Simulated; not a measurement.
# Sc2AlSi2: one candidate structure

Aim: relax Sc2AlSi2 from this start, structure listed in a database for this formula (P4/mbm, No. 127), and see where it ends.

Computed with an electronic-structure code (DFT r2SCAN, scalar-relativistic, plane waves, PAW, unless a step's input says otherwise).

### 1 The structure to begin with

It takes space group P4/mbm (No. 127, tetragonal). The conventional cell has a = 6.578 Å, b = 6.578 Å, c = 4.015 Å, α = 90.00°, β = 90.00°, γ = 90.00°. Sc (site symmetry m2m) is surrounded by 6 Si at 2.72 to 2.84 Å. Around Al (site symmetry 4/m) lie 4 Si at 2.60 Å. Si (site symmetry m2m) is surrounded by 1 Si at 2.35 Å and 2 Al at 2.60 Å and 6 Sc at 2.72 to 2.84 Å.

Coordinates:

```
Sc Al Si
1.0
     6.57784    0.00000    0.00000
     0.00000    6.57784    0.00000
     0.00000    0.00000    4.01475
Sc Al Si
4 2 4
Cartesian
  4.4465 5.4203 2.0074
  2.1314 1.1576 2.0074
  1.1576 4.4465 2.0074
  5.4203 2.1314 2.0074
  0.0000 0.0000 0.0000
  3.2889 3.2889 0.0000
  5.7483 4.1184 0.0000
  0.8295 2.4594 0.0000
  2.4594 5.7483 0.0000
  4.1184 0.8295 0.0000
```

### 2 Probe: one point at the start

File input.yaml:

```yaml
crystal:
  lattice:
    - [6.57784486, 0.0, 0.0]
    - [0.0, 6.57784486, 0.0]
    - [0.0, 0.0, 4.01474668]
  atoms:
    - { symbol: Sc, position: [0.67597908, 0.82402092, 0.5] }
    - { symbol: Sc, position: [0.32402092, 0.17597908, 0.5] }
    - { symbol: Sc, position: [0.17597908, 0.67597908, 0.5] }
    - { symbol: Sc, position: [0.82402092, 0.32402092, 0.5] }
    - { symbol: Al, position: [0.0, 0.0, 0.0] }
    - { symbol: Al, position: [0.5, 0.5, 0.0] }
    - { symbol: Si, position: [0.87389537, 0.62610463, 0.0] }
    - { symbol: Si, position: [0.12610463, 0.37389537, 0.0] }
    - { symbol: Si, position: [0.37389537, 0.87389537, 0.0] }
    - { symbol: Si, position: [0.62610463, 0.12610463, 0.0] }
basis:
  ecutwfc: 500
kpoints:
  mp_grid: { grid: [4, 4, 4] }
hamiltonian:
  xc: r2scan
scf:
  occupations: { method: gaussian, width: 0.1 }
  lower_state_search: "off"
output:
  forces: true
  stress: true
  eigenvalues: true
```

Run with:

```
dft run input.yaml --threads 1 --pin off --max-ram 2560MiB --backend cpu --events-out ev --progress --plain --runs-dir out
```

Output, shortened:

```text
Warning: RAYON_NUM_THREADS=1 ignored (pool sized by the plan → 1); use --threads N
[...]
Pseudopotentials: kind: paw
Pseudopotential: Sc, paw, valence charge 11, recommended cutoff 500 eV (meta_gga), Sc.paw
Pseudopotential: Al, paw, valence charge 3, recommended cutoff 500 eV (meta_gga), Al.paw
Pseudopotential: Si, paw, valence charge 4, recommended cutoff 500 eV (meta_gga), Si.paw
Functional definition: r2SCAN
[...]
Crystal: 10 atoms, lattice volume = 173.710 Å³
Basis set: ecut = 500 eV, 4379 PW (Γ), exchange–correlation on 192×192×120 points (64 copies of the dense FFT grid, shifted against one another)
Bands: 43, of which v1, the nominal top of the filled ones, is band 33 counted from 1 (32 counted from 0)
[...]
Entropy (-TS):   -0.009765 eV (-0.977 meV/atom)
Fermi energy:    10.660379 eV
[...]
--- Forces (eV/Å), atoms counted from 1 ---
  atom   1  Sc     0.01629562    -0.01629562     0.00000000
  atom   2  Sc    -0.01629562     0.01629562     0.00000000
  atom   3  Sc     0.01629562     0.01629562     0.00000000
  atom   4  Sc    -0.01629562    -0.01629562     0.00000000
  atom   5  Al     0.00000000    -0.00000000     0.00000000
  atom   6  Al     0.00000000     0.00000000     0.00000000
  atom   7  Si    -0.03875120     0.03875120     0.00000000
  atom   8  Si     0.03875120    -0.03875120     0.00000000
[...]
--- Stress (GPa, compression-positive) ---
        0.113767       0.000000       0.000000
        0.000000       0.113767       0.000000
        0.000000       0.000000      -0.994039
  P = ⅓ Tr σ = -0.2555 GPa (-2.555 kbar)
--- Band table (eV; the first three rows and the last of 18) ---
[...]
```

Run time: 11 s. Hardware: 1 thread of Intel Xeon 6975P-C (Granite Rapids), shared host; peak memory 0.82 GiB.

Read-out: pressure -0.3 GPa, largest force 0.05 eV/Å, gap on this mesh none (metal). The gap decides the next run's mesh: 6×6×10 points.

(Continued in part 2 of 3.)
